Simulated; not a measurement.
# TaN: stress in a strained cell

Aim: deform TaN (zz strain of -3 %) and compute stress, forces and field gradients with LAPW, PAW and all-electron datasets made for the crystal.

Computed with an electronic-structure code (DFT PBE, scalar-relativistic, unless a step's input says otherwise).

## (1) The system as given

Symmetry: P-6m2, No. 187, hexagonal system. The conventional cell has a = 2.938 Å, b = 2.938 Å, c = 2.883 Å, α = 90.00°, β = 90.00°, γ = 120.00°. Ta (site symmetry -6m2) has 6 N at 2.23 Å as nearest neighbours. N (site symmetry -6m2) is surrounded by 6 Ta at 2.23 Å.

As a file:

```
Ta N
1.0
     2.93800    0.00000    0.00000
    -1.46900    2.54438    0.00000
     0.00000    0.00000    2.88300
Ta N
1 1
Cartesian
  0.0000 1.6963 1.4415
  0.0000 0.0000 0.0000
```

Atoms are numbered in the order of the input: Ta1, N2.

## (2) The deformed structure

Space group P-6m2 before, P-6m2 after.

## (3) LAPW, all electrons

Input file input.yaml:

```yaml
crystal:
  lattice:
    - [2.9379988584, 0.0, 0.0]
    - [-1.4689994292, 2.5443816477, 0.0]
    - [0.0, 0.0, 2.79651]
  atoms:
    - { symbol: Ta, position: [0.3333333333, 0.6666666667, 0.5] }
    - { symbol: "N", position: [0.0, 0.0, 0.0] }
kpoints:
  mp_grid: { grid: [12, 12, 10] }
  band_path:
    path:
      - [0.0, 0.0, 0.0]
      - [0.5, 0.0, 0.0]
      - [0.3333333333, 0.3333333333, 0.0]
      - [0.0, 0.0, 0.0]
      - [0.0, 0.0, 0.5]
      - [0.5, 0.0, 0.5]
      - [0.3333333333, 0.3333333333, 0.5]
      - [0.0, 0.0, 0.5]
      - [0.5, 0.0, 0.5]
    npoints: 5
scf:
  occupations: { method: fermi_dirac, width: 0.02 }
hamiltonian:
  xc: pbe
  pseudopotentials: { kind: all_electron, lapw: { basis_error: 0.0005 } }
output:
  forces: true
  stress: true
  eigenvalues: true
```

Launch:

```console
$ dft run input.yaml --threads 1 --pin off --max-ram 3072MiB --backend cpu --events-out ev --progress --plain --runs-dir out
```

The program printed:

```text
LAPW: plane waves up to 10.104 Å⁻¹, error target 5.0e-4 eV per atom; small_component_spin mean_spin; N in spheres of 0.932 Å, 7 of its electrons in bands, Dirac shells []; Ta in spheres of 1.266 Å, 43 of its electrons in bands, Dirac shells []
Engine: dft
Pseudopotentials: kind: all_electron
Pseudopotential: Ta, LAPW, valence charge 43, Koelling and Harmon's equation, gaussian nucleus
Pseudopotential: N, LAPW, valence charge 7, Koelling and Harmon's equation, gaussian nucleus
Functional definition: PBE
  parameter kappa = 0.804
  parameter beta = 0.06672455060314922
  exchange = pbe_x(kappa = kappa, mu = beta*pi^2/3)
  correlation = pbe_c(beta = beta)
Crystal: 2 atoms, lattice volume = 20.905 Å³
Basis set: ecut = 388.99719728272953 eV, 381 PW (Γ), exchange–correlation at level 2
Bands: 30, of which v1, the nominal top of the filled ones, is band 25 counted from 1 (24 counted from 0)
Symmetry: 12 space group operations
Space group: P-6m2 (ITA 187), of the structure as read, at distance tolerance 2.8e-5 Å
k-points: 114 of 1440 (time reversal used)
Non-local potential: Ta, projectors of the file, none
Non-local potential: N, projectors of the file, none
Initial density: superposition of atomic densities (chi_scale 0.1, normalization cell, long waves kept (reshape's long-wave potential 0.00 eV rms))
Initial wavefunctions: plane waves of lowest kinetic energy (no species holds an atomic orbital)
Functional: x = pbe(κ = 0.804, μ = 0.2195149727645171), c = pbe(β = 0.06672455060314922)
iter 1 solved again at ethr=6.64e-3 eV; its pass at ethr=1.00e-1 eV (dr2=3.32e0 eV) is discarded
SCF iter   1: F=—  HF=-426062.787188 eV  |F-HF|=—  |Δ(HF+E_count)|=         —  Δρ=1.19e-1  dr2=3.32e0  ethr=6.64e-3  ⟨swp⟩=2.0  Hψ=21787  notcnv=0
preconditioner: auto → none  [insulator: Δε(μ)=0.105 eV  Ē_g=23.231 eV  σ=0.020 eV  W_gap=0.75  n_scr=8 (ndim 8)  ℏωp=44.5 eV  f_vac=0.000  D(μ)=0.06/eV (n_scr^D=0)  ε∞_Penn≈4.7]
SCF iter   2: F=—  HF=-426062.184737 eV  |F-HF|=—  |Δ(HF+E_count)|=   6.02e-1  Δρ=7.20e-2  dr2=1.28e0  ethr=6.63e-3  ⟨swp⟩=3.0  Hψ=10246  notcnv=0
iter 3 solved again at ethr=9.99e-5 eV; its pass at ethr=2.55e-3 eV (dr2=4.99e-2 eV) is discarded
SCF iter   3: F=—  HF=-426061.422372 eV  |F-HF|=—  |Δ(HF+E_count)|=   7.62e-1  Δρ=1.76e-2  dr2=4.99e-2  ethr=9.99e-5  ⟨swp⟩=2.0  Hψ=18163  notcnv=0
SCF iter   4: F=—  HF=-426061.427769 eV  |F-HF|=—  |Δ(HF+E_count)|=         —  Δρ=2.28e-3  dr2=1.14e-3  ethr=9.99e-5  ⟨swp⟩=2.0  Hψ=10831  notcnv=0
the basis was enlarged: its passes take 2.7 MiB over the memory plan, 1 of 1 planned eigensolver slots
SCF iter   5: F=—  HF=-426061.422282 eV  |F-HF|=—  |Δ(HF+E_count)|=   5.49e-3  Δρ=1.85e-3  dr2=9.24e-4  ethr=2.28e-6  ⟨swp⟩=2.0  Hψ=10263  notcnv=0
SCF iter   6: F=—  HF=-426061.421727 eV  |F-HF|=—  |Δ(HF+E_count)|=   5.55e-4  Δρ=4.04e-4  dr2=3.07e-5  ethr=1.85e-6  ⟨swp⟩=2.0  Hψ=10263  notcnv=0
SCF iter   7: F=—  HF=-426061.421714 eV  |F-HF|=—  |Δ(HF+E_count)|=   1.30e-5  Δρ=5.89e-5  dr2=8.32e-7  ethr=6.14e-8  ⟨swp⟩=2.0  Hψ=10265  notcnv=0
SCF iter   8: F=-426061.421714 eV  HF=-426061.421714 eV  |F-HF|=1.09e-8  |Δ(HF+E_count)|=   2.95e-7  Δρ=8.05e-6  dr2=1.25e-8  ethr=1.66e-9  ⟨swp⟩=2.4  Hψ=10332  notcnv=0
SCF 1 converged in 8 iterations: F = -426061.421714 eV  dr2 = 1.25e-8
NSCF: frozen V_eff on 41 k-points
SCF converged after 8 iterations
Free energy (F): -426061.421714 eV
Harris-Foulkes:  -426061.421714 eV  (|F-HF|=1.09e-8)
Internal energy: -426061.421648 eV  (E = F + TS)
E sigma→0 (E₀):  -426061.421681 eV
Entropy (-TS):   -0.000066 eV (-0.033 meV/atom)
Fermi energy:    26.356856 eV
--- Per-component energies (eV) ---
  E_band       = -4683.379627
  E_kinetic    = 475429.747295
  E_xc         = -8813.506274
  E_electrostatic = -892677.662668  (all electrons and nuclei)
  E_smearing   = -0.000066  (= −TS)
  E_closure    = 0.000000  (closes the sum)
  E_atoms      = -426041.112071  (free atoms, spherical and without spin; not in F)
  Σ components = -426061.421714   (vs F -426061.421714, Δ=0.00e0)
  Basis errors (estimates in eV, not in F): energy 1.7e-4 per atom: plane waves 1.5e-4 (8.2e-5 summed), levels above the bands 1.2e-212, relativity 3.0e-8, radial functions 2.1e-5, core shells 5.9e-7; eigenvalues (radial functions only) 1.7e-6; not estimated: angular momenta, meshes, grids; target (lapw.basis_error) 5.0e-4; muffin-tin radii N 0.932 Å, Ta 1.266 Å
--- Forces (eV/Å), atoms counted from 1 ---
  atom   1  Ta    -0.00000000     0.00000000     0.00000000
  atom   2  N      0.00000000     0.00000000     0.00000000
  max |Σ_I F_I| component: 9.25e-17 eV/Å
--- Stress (GPa, compression-positive) ---
        9.674733       0.000000      -0.000000
        0.000000       9.674733      -0.000000
       -0.000000      -0.000000      33.180452
  P = ⅓ Tr σ = 17.5100 GPa (175.100 kbar)
--- Band table (eV; the first three rows and the last of 114) ---
  k-point 0: bands = ["-369.3029", "-369.2879", "-369.2879", "-351.4190", "-190.8664", "-190.8664", "-190.8345", "-190.8345", "-190.8340", "-42.0711", "-8.3262", "-8.1868", "-8.1868", "6.2023", "6.2361", "6.2361", "6.2362", "6.2362", "6.2630", "6.3252", "8.3230", "21.3603", "21.3603", "22.0255", "23.5372", "28.4872", "30.1994", "30.1994", "30.5780", "30.5780"]
  k-point 1: bands = ["-369.3029", "-369.2879", "-369.2879", "-351.4190", "-190.8664", "-190.8664", "-190.8345", "-190.8345", "-190.8340", "-42.0641", "-8.4504", "-8.1761", "-8.1761", "6.2077", "6.2331", "6.2331", "6.2409", "6.2409", "6.2555", "6.3252", "8.5447", "21.4050", "21.4496", "21.4496", "24.0463", "28.8544", "28.9510", "28.9510", "31.3957", "31.3957"]
  k-point 2: bands = ["-369.3029", "-369.2879", "-369.2879", "-351.4190", "-190.8664", "-190.8664", "-190.8345", "-190.8345", "-190.8340", "-42.0458", "-8.7641", "-8.1481", "-8.1481", "6.2170", "6.2271", "6.2271", "6.2375", "6.2515", "6.2515", "6.3254", "9.1532", "20.0716", "21.6847", "21.6847", "25.3227", "27.6189", "27.6189", "29.7338", "31.4656", "31.4656"]
  k-point 113: bands = ["-369.3029", "-369.2879", "-369.2879", "-351.4190", "-190.8664", "-190.8664", "-190.8344", "-190.8344", "-190.8340", "-41.9132", "-9.2048", "-8.7830", "-8.7045", "6.1748", "6.2308", "6.2347", "6.2603", "6.2606", "6.2611", "6.3033", "10.3976", "17.7387", "19.5423", "22.4282", "26.0471", "30.8661", "31.5481", "33.4291", "34.1842", "36.5061"]
```

Wall time 35 s (1 thread of Intel Xeon Platinum 8488C (Sapphire Rapids), shared host); peak memory 0.52 GiB.

This run gives: pressure 17.51 GPa; no gap.

## (4) PAW with frozen cores

Input file input.yaml:

```yaml
crystal:
  lattice:
    - [2.9379988584, 0.0, 0.0]
    - [-1.4689994292, 2.5443816477, 0.0]
    - [0.0, 0.0, 2.79651]
  atoms:
    - { symbol: Ta, position: [0.3333333333, 0.6666666667, 0.5] }
    - { symbol: "N", position: [0.0, 0.0, 0.0] }
kpoints:
  mp_grid: { grid: [12, 12, 10] }
scf:
  occupations: { method: fermi_dirac, width: 0.02 }
hamiltonian:
  xc: pbe
  pseudopotentials: { kind: paw }
output:
  forces: true
  stress: true
  eigenvalues: true
  efg: { contact_densities: true }
```

Launch:

```console
$ dft run input.yaml --threads 1 --pin off --max-ram 3072MiB --backend cpu --events-out ev --progress --plain --runs-dir out
```

The program printed:

```text
Ta: output.efg is read without spin–orbit coupling, which moves field gradients at and beside such atoms by some per cent and up to a factor of two; PAW files take it under magnetization.noncollinear and magnetization.spin_orbit
[... 1 set-up line as earlier in the session ...]
Pseudopotentials: kind: paw
Pseudopotential: Ta, paw, valence charge 13, recommended cutoff 420 eV (normal)
Pseudopotential: N, paw, valence charge 5, recommended cutoff 420 eV (normal)
[... 5 set-up lines as earlier in the session ...]
Crystal: 2 atoms, lattice volume = 20.905 Å³
Basis set: ecut = 420 eV, 405 PW (Γ), exchange–correlation on 40×40×40 points (8 copies of the dense FFT grid, shifted against one another)
Bands: 13, of which v1, the nominal top of the filled ones, is band 9 counted from 1 (8 counted from 0)
[... 2 set-up lines as earlier in the session ...]
k-points: 114 of 1440 (time reversal used)
Non-local potential: Ta, projectors of the file, l = 0: 3, l = 1: 2, l = 2: 2, l = 3: 1
Non-local potential: N, projectors of the file, l = 0: 2, l = 1: 2, l = 2: 1
PAW form: soft (Blöchl's): semilocal exchange-correlation on the pseudo side does not see the compensation charge
PAW one-centre angular grid: Ta, 590 points (default); XC on 64 Gauss nodes
PAW one-centre angular grid: N, 110 points (default); XC on 64 Gauss nodes
Initial density: superposition of atomic densities (neutral atoms: chi_scale 0, normalization atom), corrected by the library's trained network
Initial wavefunctions: pseudopotential atomic-orbital guess
[... 1 set-up line as earlier in the session ...]
SCF iter   1: F=—  HF=-10318.448261 eV  |F-HF|=—  |Δ(HF+E_count)|=         —  Δρ=8.67e-3  dr2=8.81e-3  ethr=1.77e-3  ⟨swp⟩=6.1  Hψ=7675  notcnv=0
preconditioner: auto → none  [insulator: Δε(μ)=0.133 eV  Ē_g=11.359 eV  σ=0.020 eV  W_gap=0.57  n_scr=8 (ndim 8)  ℏωp=25.7 eV  f_vac=0.000  D(μ)=0.05/eV (n_scr^D=0)  ε∞_Penn≈6.1]
SCF iter   2: F=—  HF=-10318.448901 eV  |F-HF|=—  |Δ(HF+E_count)|=   6.40e-4  Δρ=4.17e-3  dr2=1.67e-3  ethr=4.89e-5  ⟨swp⟩=2.2  Hψ=3079  notcnv=0
SCF iter   3: F=—  HF=-10318.449349 eV  |F-HF|=—  |Δ(HF+E_count)|=   4.48e-4  Δρ=3.49e-4  dr2=1.13e-5  ethr=9.30e-6  ⟨swp⟩=2.7  Hψ=2655  notcnv=0
SCF iter   4: F=—  HF=-10318.449369 eV  |F-HF|=—  |Δ(HF+E_count)|=   1.94e-5  Δρ=7.73e-5  dr2=4.18e-7  ethr=6.30e-8  ⟨swp⟩=2.0  Hψ=2472  notcnv=0
iter 5 did not close the SCF: its close was put off for the readings that it lacked (scf_convergence_deferred on its scf_iter line)
SCF iter   5: F=-10318.449369 eV  HF=-10318.449369 eV  |F-HF|=1.48e-8  |Δ(HF+E_count)|=   4.60e-7  Δρ=1.29e-5  dr2=9.73e-9  ethr=2.32e-9  ⟨swp⟩=2.0  Hψ=1978  notcnv=0
SCF iter   6: F=-10318.449369 eV  HF=-10318.449369 eV  |F-HF|=4.18e-11  |Δ(HF+E_count)|=   1.68e-8  Δρ=1.33e-6  dr2=2.04e-10  ethr=5.41e-11  ⟨swp⟩=2.0  Hψ=5182  notcnv=0
SCF 1 converged in 6 iterations: F = -10318.449369 eV  dr2 = 2.04e-10
SCF converged after 6 iterations
Free energy (F): -10318.449369 eV
Harris-Foulkes:  -10318.449369 eV  (|F-HF|=4.18e-11)
Internal energy: -10318.449301 eV  (E = F + TS)
E sigma→0 (E₀):  -10318.449335 eV
Entropy (-TS):   -0.000069 eV (-0.034 meV/atom)
Fermi energy:    20.991555 eV
--- Per-component energies (eV) ---
  E_band       = -40.341744
  E_kinetic    = 502.618341
  E_local      = -585.990310  (includes V_loc(G=0)·N_el)
  E_nonlocal   = 60.318261
  E_hartree    = 199.816472
  E_xc         = -280.890708
  E_vxc        = -283.619173  (∫ρ·V_xc dr)
  E_paw        = -8524.740053  (= ΣΔE_a)
  E_vpaw       = -133.302299  (= ΣTr[D̂ρ^β])
  E_aug_tail   = 0.000246  (compensation charges beyond the density's cutoff)
  E_ewald      = -1689.581550
  E_smearing   = -0.000069  (= −TS)
  E_closure    = 0.000000  (closes the sum)
  Σ components = -10318.449369   (vs F -10318.449369, Δ=0.00e0)
--- Forces (eV/Å), atoms counted from 1 ---
  atom   1  Ta     0.00000000     0.00000000     0.00000000
  atom   2  N      0.00000000     0.00000000     0.00000000
  max |Σ_I F_I| component: 5.92e-16 eV/Å
--- Stress (GPa, compression-positive) ---
        9.604759       0.000000      -0.000000
        0.000000       9.604759      -0.000000
       -0.000000      -0.000000      33.182462
  P = ⅓ Tr σ = 17.4640 GPa (174.640 kbar)
--- PAW observables at the nuclei: V_zz in 10²¹ V/m², potentials from the cell's mean, atoms counted from 1 ---
  atom   1  Ta V_zz =    +2.677561   η = 0.0000   by run symmetry: allowed
            electrostatic potential = -14502.228960 V   contact ρ = 8154449.412956 e/Å³
  atom   2  N  V_zz =    -0.476034   η = 0.0000   by run symmetry: allowed
            electrostatic potential = -530.321714 V   contact ρ = 1413.915227 e/Å³
--- Band table (eV; the first three rows and the last of 114) ---
  k-point 0: bands = ["-47.4096", "-13.6723", "-13.5273", "-13.5273", "2.9144", "15.9870", "15.9870", "16.6540", "18.1593", "23.1150", "24.8356", "24.8356", "25.2124"]
  k-point 1: bands = ["-47.4025", "-13.7972", "-13.5168", "-13.5168", "3.1403", "16.0314", "16.0757", "16.0757", "18.6703", "23.4828", "23.5872", "23.5872", "26.0304"]
  k-point 2: bands = ["-47.3841", "-14.1125", "-13.4891", "-13.4891", "3.7555", "14.6963", "16.3093", "16.3093", "19.9492", "22.2559", "22.2559", "24.3640", "26.1016"]
  k-point 113: bands = ["-47.2510", "-14.5516", "-14.1258", "-14.0466", "4.9605", "12.3640", "14.1673", "17.0547", "20.6762", "25.4969", "26.1890", "28.0701", "28.8222"]
```

It took 3.3 s on 1 thread of Intel Xeon Platinum 8488C (Sapphire Rapids), shared host; peak memory 0.41 GiB.

Result: pressure 17.46 GPa; no gap; Vzz Ta1 2.68 (η = 0.00), N2 -0.48 (η = 0.00) (10²¹ V/m²).

(Part 1 of 2 ends here.)
